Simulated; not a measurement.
# FH4NOSSn: a spread of methods and bases

How do the results and run time of FH4NOSSn respond when the settings are drawn wide?

Computed with an electronic-structure code, Gaussian basis. Level: the settings change from run to run.

### Step 1. The molecule

An earlier PBE0-D4 in a triple-zeta def2 set relaxation fixed the geometry. Sn takes a core potential in def2 sets; no spin-orbit term is included.

9 atoms, charge 0, spin multiplicity 1.

Atoms are counted from 1 here; the program's logs count them from 0.

Bond lengths: N1–Sn2 1.989 Å, N1–H6 1.012 Å, N1–H7 1.011 Å, Sn2–O3 1.941 Å, Sn2–F4 1.927 Å, Sn2–S5 2.371 Å, O3–H8 0.961 Å, S5–H9 1.345 Å. Angles: Sn2–N1–H6 113.4°, Sn2–N1–H7 114.2°, H6–N1–H7 109.2°, N1–Sn2–O3 103.9°, N1–Sn2–F4 115.2°, N1–Sn2–S5 113.2°, O3–Sn2–F4 104.9°, O3–Sn2–S5 117.1°, F4–Sn2–S5 102.6°, Sn2–O3–H8 113.4°, Sn2–S5–H9 90.2°.

### Step 2. wPBEh/def2-TZVPP

Set apart from the defaults: charge -1, multiplicity 2, a grid of angular degree 23, finite nuclei, the search for lower states set to full.

The input, in.yaml:

```yaml
crystal:
  periodic: [false, false, false]
  atoms:
    - {symbol: N, position_ang: [1.291560, 1.213853, -0.487896]}
    - {symbol: Sn, position_ang: [-0.071718, -0.133739, 0.041078]}
    - {symbol: O, position_ang: [0.931813, -1.790954, 0.164588]}
    - {symbol: F, position_ang: [-1.439572, -0.477803, -1.272315]}
    - {symbol: S, position_ang: [-1.333013, 0.508180, 1.943939]}
    - {symbol: H, position_ang: [1.897338, 0.900076, -1.235277]}
    - {symbol: H, position_ang: [0.909414, 2.118887, -0.727111]}
    - {symbol: H, position_ang: [0.374312, -2.568613, 0.250578]}
    - {symbol: H, position_ang: [-2.471735, 0.183712, 1.305318]}
basis:
  gaussian: {orbitals: def2-TZVPP, final_grid: {core_spheres: 8, valence_spheres: 7, degree: 23}, nuclear_model: gaussian}
total_charge: -1
magnetization: {spin_polarized: true, initial_magnetization: 1}
hamiltonian: {xc: {name: wPBEh}}
scf: {lower_state_search: full}
output: {forces: true}
```

Started as:

```bash
dft run in.yaml --threads 4 --pin off --events-out ev --progress --plain --max-ram 10444MiB
```

What it wrote, cut to the lines that bear on the results:

```text
Functional definition: wPBEh
  name "wPBEh"
  cite "Heyd, Scuseria & Ernzerhof, J. Chem. Phys. 118, 8207 (2003) doi:10.1063/1.1564060"
  cite "Krukau, Vydrov, Izmaylov & Scuseria, J. Chem. Phys. 125, 224106 (2006) doi:10.1063/1.2404663"
  cite "Heyd & Scuseria, J. Chem. Phys. 120, 7274 (2004) doi:10.1063/1.1668634"
  cite "Ernzerhof & Perdew, J. Chem. Phys. 109, 3313 (1998) doi:10.1063/1.476928"
  cite "Perdew, Burke & Ernzerhof, Phys. Rev. Lett. 77, 3865 (1996) doi:10.1103/PhysRevLett.77.3865"
  parent pbe
[...]
1474 factors; their error is unknown
111 factors; integrals over basis functions are off by at most 4.5e-7 eV
[...]
mean field -22982.58791551 eV, -844.5945277374 hartree, gradient 5.8e-5 eV, S^2 0.752318; 3 other end points of the search recorded, 0 dependent functions left out
[...]
reference -22982.58796592 eV, -844.5945295898 hartree; 34, 33 occupied and 207, 208 virtual orbitals, 1474 factors
Total energy: -22982.58796592 eV, -844.5945295898 hartree
Atom 0 at     1.291560     1.213853    -0.487896 Å, force     1.385668     1.103892    -0.195889 eV/Å
Atom 1 at    -0.071718    -0.133739     0.041078 Å, force     0.053073    -0.206946    -0.216041 eV/Å
Atom 2 at     0.931813    -1.790954     0.164588 Å, force     1.382445    -1.614388     0.030220 eV/Å
Atom 3 at    -1.439572    -0.477803    -1.272315 Å, force    -1.424171    -0.327752    -1.525550 eV/Å
Atom 4 at    -1.333013     0.508180     1.943939 Å, force    -1.557550     0.839512     2.245361 eV/Å
Atom 5 at     1.897338     0.900076    -1.235277 Å, force     0.151437     0.037594    -0.232529 eV/Å
Atom 6 at     0.909414     2.118887    -0.727111 Å, force    -0.038254     0.194523    -0.144403 eV/Å
Atom 7 at     0.374312    -2.568613     0.250578 Å, force    -0.124130    -0.038312     0.016214 eV/Å
Atom 8 at    -2.471735     0.183712     1.305318 Å, force     0.171483     0.011876     0.022619 eV/Å
Dipole moment:    -0.024420     0.027270    -0.157529 e Å
```

It took 18 s on 4 threads of Arm Neoverse V1, shared host; peak memory 1 GiB.

Largest force 2.859 eV/Å, ⟨S²⟩ 0.752.

### Step 3. revPBE/def2-mTZVP

Options: multiplicity 3, atoms shaken by 0.08 Å, D4 dispersion.

The input, in.yaml:

```yaml
crystal:
  periodic: [false, false, false]
  atoms:
    - {symbol: N, position_ang: [1.288002, 1.318028, -0.475368]}
    - {symbol: Sn, position_ang: [-0.151781, -0.243441, -0.012062]}
    - {symbol: O, position_ang: [0.867601, -1.856956, 0.084948]}
    - {symbol: F, position_ang: [-1.604632, -0.442843, -1.283550]}
    - {symbol: S, position_ang: [-1.422636, 0.449971, 1.979268]}
    - {symbol: H, position_ang: [1.920953, 0.996259, -1.137402]}
    - {symbol: H, position_ang: [0.829747, 2.096156, -0.708597]}
    - {symbol: H, position_ang: [0.473950, -2.505244, 0.416598]}
    - {symbol: H, position_ang: [-2.402604, 0.116458, 1.301216]}
basis:
  gaussian: {orbitals: def2-mTZVP}
magnetization: {spin_polarized: true, initial_magnetization: 2}
hamiltonian: {xc: {name: revPBE}, dispersion: d4}
output: {forces: true}
```

The command is unchanged.

What it wrote, cut to the lines that bear on the results:

```text
Functional definition: revPBE
  name "revPBE"
  cite "Zhang & Yang, Phys. Rev. Lett. 80, 890 (1998) doi:10.1103/PhysRevLett.80.890"
  cite "Perdew, Burke & Ernzerhof, Phys. Rev. Lett. 77, 3865 (1996) doi:10.1103/PhysRevLett.77.3865"
[...]
1212 factors; their error is unknown
[...]
mean field -22982.99903047 eV, -844.6096359337 hartree, gradient 1.8e-5 eV, S^2 2.004003; 8 other end points of the search recorded, 0 dependent functions left out
[...]
reference -22982.99909426 eV, -844.6096382777 hartree; 34, 32 occupied and 98, 100 virtual orbitals, 1212 factors
Total energy: -22983.52292100 eV, -844.6288885552 hartree
Atom 0 at     1.288002     1.318028    -0.475368 Å, force     1.181639    -3.362232     2.896432 eV/Å
Atom 1 at    -0.151781    -0.243441    -0.012062 Å, force     0.142411     1.329839     0.087312 eV/Å
Atom 2 at     0.867601    -1.856956     0.084948 Å, force     7.482928     7.102208    -4.702323 eV/Å
Atom 3 at    -1.604632    -0.442843    -1.283550 Å, force    -1.660946    -0.270772    -1.555394 eV/Å
Atom 4 at    -1.422636     0.449971     1.979268 Å, force     2.110893     1.752272     4.224304 eV/Å
Atom 5 at     1.920953     0.996259    -1.137402 Å, force     1.983364    -0.335011    -2.031875 eV/Å
Atom 6 at     0.829747     2.096156    -0.708597 Å, force    -2.034883     4.645966    -1.511541 eV/Å
Atom 7 at     0.473950    -2.505244     0.416598 Å, force    -5.692196    -9.735922     4.828371 eV/Å
Atom 8 at    -2.402604     0.116458     1.301216 Å, force    -3.513212    -1.126348    -2.235285 eV/Å
Dipole moment:     0.180906     0.319107     0.129594 e Å
```

Run time: 8 s. Hardware: 4 threads of Arm Neoverse V1, shared host; peak memory 0.35 GiB.

Largest force 12.268 eV/Å, dipole 1.87 D, ⟨S²⟩ 2.004.

### Step 4. r2SCAN0/def2-SVP

This run has atoms shaken by 0.15 Å, a grid of angular degree 11, D3(BJ) with three-body dispersion.

The input, in.yaml:

```yaml
crystal:
  periodic: [false, false, false]
  atoms:
    - {symbol: N, position_ang: [1.306942, 1.006352, -0.571156]}
    - {symbol: Sn, position_ang: [0.281365, -0.087570, 0.194586]}
    - {symbol: O, position_ang: [1.110099, -1.601309, 0.459485]}
    - {symbol: F, position_ang: [-1.491486, -0.583517, -1.224170]}
    - {symbol: S, position_ang: [-1.314405, 0.565308, 2.111555]}
    - {symbol: H, position_ang: [1.982465, 0.671573, -1.304187]}
    - {symbol: H, position_ang: [0.928282, 2.189474, -0.782310]}
    - {symbol: H, position_ang: [0.358105, -2.434329, 0.340018]}
    - {symbol: H, position_ang: [-2.468855, 0.245691, 1.079419]}
basis:
  gaussian: {orbitals: def2-SVP, final_grid: {core_spheres: 5, valence_spheres: 4, degree: 11}}
hamiltonian: {xc: {name: r2SCAN0}, dispersion: d3bjatm}
output: {forces: true}
```

Same command.

What it wrote, cut to the lines that bear on the results:

```text
Functional definition: r2SCAN0
  name "r2SCAN0"
  cite "Bursch, Neugebauer, Ehlert & Grimme, J. Chem. Phys. 156, 134105 (2022) doi:10.1063/5.0086040"
  cite "Furness, Kaplan, Ning, Perdew & Sun, J. Phys. Chem. Lett. 11, 8208 (2020) doi:10.1021/acs.jpclett.0c02405"
  cite "Furness, Kaplan, Ning, Perdew & Sun, J. Phys. Chem. Lett. 11, 9248 (2020) doi:10.1021/acs.jpclett.0c03077"
  parent r2scan
[...]
1110 factors; integrals over basis functions are off by at most 1.5e-3 eV
[...]
mean field -22970.59001334 eV, -844.1536129652 hartree, gradient 3.9e-5 eV, S^2 0.000000; 0 other end points of the search recorded, 0 dependent functions left out
[...]
reference -22970.59002349 eV, -844.1536133380 hartree; 33, 33 occupied and 73, 73 virtual orbitals, 1110 factors
Total energy: -22970.65855096 eV, -844.1561316762 hartree
Atom 0 at     1.306942     1.006352    -0.571156 Å, force     7.061349    13.288144    -8.137000 eV/Å
Atom 1 at     0.281365    -0.087570     0.194586 Å, force   -15.508757    -1.253225     4.701326 eV/Å
Atom 2 at     1.110099    -1.601309     0.459485 Å, force    -0.133886   -11.451004     0.235552 eV/Å
Atom 3 at    -1.491486    -0.583517    -1.224170 Å, force     2.686249     0.494376     2.104850 eV/Å
Atom 4 at    -1.314405     0.565308     2.111555 Å, force    -1.460790    -1.068483    -3.660063 eV/Å
Atom 5 at     1.982465     0.671573    -1.304187 Å, force    -0.977803     0.960366     1.083285 eV/Å
Atom 6 at     0.928282     2.189474    -0.782310 Å, force     1.970784    -5.330847     0.778323 eV/Å
Atom 7 at     0.358105    -2.434329     0.340018 Å, force     3.746486     3.646093     0.707149 eV/Å
Atom 8 at    -2.468855     0.245691     1.079419 Å, force     2.616368     0.714581     2.186578 eV/Å
Dipole moment:     0.639163     0.257009    -0.135651 e Å
```

Run time: 1.6 s. Hardware: 4 threads of Arm Neoverse V1, shared host.

Largest force 17.107 eV/Å, dipole 3.37 D.

### Step 5. CCSD(T)/def2-mTZVP

The input, in.yaml:

```yaml
crystal:
  periodic: [false, false, false]
  atoms:
    - {symbol: N, position_ang: [1.291560, 1.213853, -0.487896]}
    - {symbol: Sn, position_ang: [-0.071718, -0.133739, 0.041078]}
    - {symbol: O, position_ang: [0.931813, -1.790954, 0.164588]}
    - {symbol: F, position_ang: [-1.439572, -0.477803, -1.272315]}
    - {symbol: S, position_ang: [-1.333013, 0.508180, 1.943939]}
    - {symbol: H, position_ang: [1.897338, 0.900076, -1.235277]}
    - {symbol: H, position_ang: [0.909414, 2.118887, -0.727111]}
    - {symbol: H, position_ang: [0.374312, -2.568613, 0.250578]}
    - {symbol: H, position_ang: [-2.471735, 0.183712, 1.305318]}
basis:
  gaussian: {orbitals: def2-mTZVP}
hamiltonian: {xc: {name: HF}}
correlation: {method: ccsd_t}
```

Same command.

What it wrote, cut to the lines that bear on the results:

```text
Functional definition: HF
  name "HF"
  cite "Fock, Z. Phys. 61, 126 (1930) doi:10.1007/BF01340294"
  parent pbe
[...]
1279 factors; integrals over basis functions are off by at most 1.0e-3 eV
[...]
mean field -22915.55134292 eV, -842.1309791336 hartree, gradient 1.8e-6 eV, S^2 0.000000; 0 other end points of the search recorded, 0 dependent functions left out
12 core orbitals not correlated: weight in the atoms' cores, before any rotation towards them, 1.000 or more for the frozen orbitals, at most 0.000 for the correlated occupied ones
reference -22915.55134292 eV, -842.1309791336 hartree; 21, 21 occupied and 99, 99 virtual orbitals, 1279 factors
second order -23.30805730 eV of doubles, -0.00000000 eV of singles
cycle   1  -23.17172567 eV  change    1.4e-1 eV  update   1.3e-1
[...]
cycle   9  -23.94685871 eV  change   -4.7e-5 eV  update   3.6e-5
perturbative correction -0.76998397 eV, -0.0282963889 hartree
Total energy: -22940.26818559 eV, -843.0393063483 hartree
```

It took 20 s on 4 threads of Arm Neoverse V1, shared host; peak memory 0.96 GiB.

T1 0.013.

### Step 6. PBE0/def2-mTZVPP

This run has high accuracy.

in.yaml, as its differences from that of step 5:

```diff
@@ -13,4 +13,5 @@
 basis:
-  gaussian: {orbitals: def2-mTZVP}
-hamiltonian: {xc: {name: HF}}
-correlation: {method: ccsd_t}
+  gaussian: {orbitals: def2-mTZVPP}
+hamiltonian: {xc: {name: PBE0}}
+accuracy: high
+output: {forces: true}
```

The command is unchanged.

What it wrote, cut to the lines that bear on the results:

```text
Functional definition: PBE0
  name "PBE0"
  cite "Adamo & Barone, J. Chem. Phys. 110, 6158 (1999) doi:10.1063/1.478522"
  cite "Perdew, Burke & Ernzerhof, Phys. Rev. Lett. 77, 3865 (1996) doi:10.1103/PhysRevLett.77.3865"
  parent pbe
[...]
3151 factors; integrals over basis functions are off by at most 1.9e-8 eV
[...]
mean field -22981.05289815 eV, -844.5381168898 hartree, gradient 7.0e-8 eV, S^2 0.000000; 0 other end points of the search recorded, 0 dependent functions left out
[...]
reference -22981.05290190 eV, -844.5381170275 hartree; 33, 33 occupied and 122, 122 virtual orbitals, 3151 factors
Total energy: -22981.05290190 eV, -844.5381170275 hartree
Atom 0 at     1.291560     1.213853    -0.487896 Å, force     0.231288     0.161037     0.084777 eV/Å
Atom 1 at    -0.071718    -0.133739     0.041078 Å, force     0.024544     0.165545     0.115532 eV/Å
Atom 2 at     0.931813    -1.790954     0.164588 Å, force     0.235453    -0.288389     0.029385 eV/Å
Atom 3 at    -1.439572    -0.477803    -1.272315 Å, force    -0.326231    -0.074770    -0.276112 eV/Å
Atom 4 at    -1.333013     0.508180     1.943939 Å, force    -0.019585     0.073719     0.178756 eV/Å
Atom 5 at     1.897338     0.900076    -1.235277 Å, force    -0.005725    -0.002754    -0.063308 eV/Å
Atom 6 at     0.909414     2.118887    -0.727111 Å, force    -0.023221     0.026014    -0.048816 eV/Å
Atom 7 at     0.374312    -2.568613     0.250578 Å, force    -0.016603    -0.046681     0.007043 eV/Å
Atom 8 at    -2.471735     0.183712     1.305318 Å, force    -0.099920    -0.013721    -0.027256 eV/Å
Dipole moment:    -0.017896     0.132815    -0.028169 e Å
```

Wall time 9 s (4 threads of Arm Neoverse V1, shared host); peak memory 0.81 GiB.

Largest force 0.434 eV/Å, dipole 0.66 D.

[end of part 1 of 2]
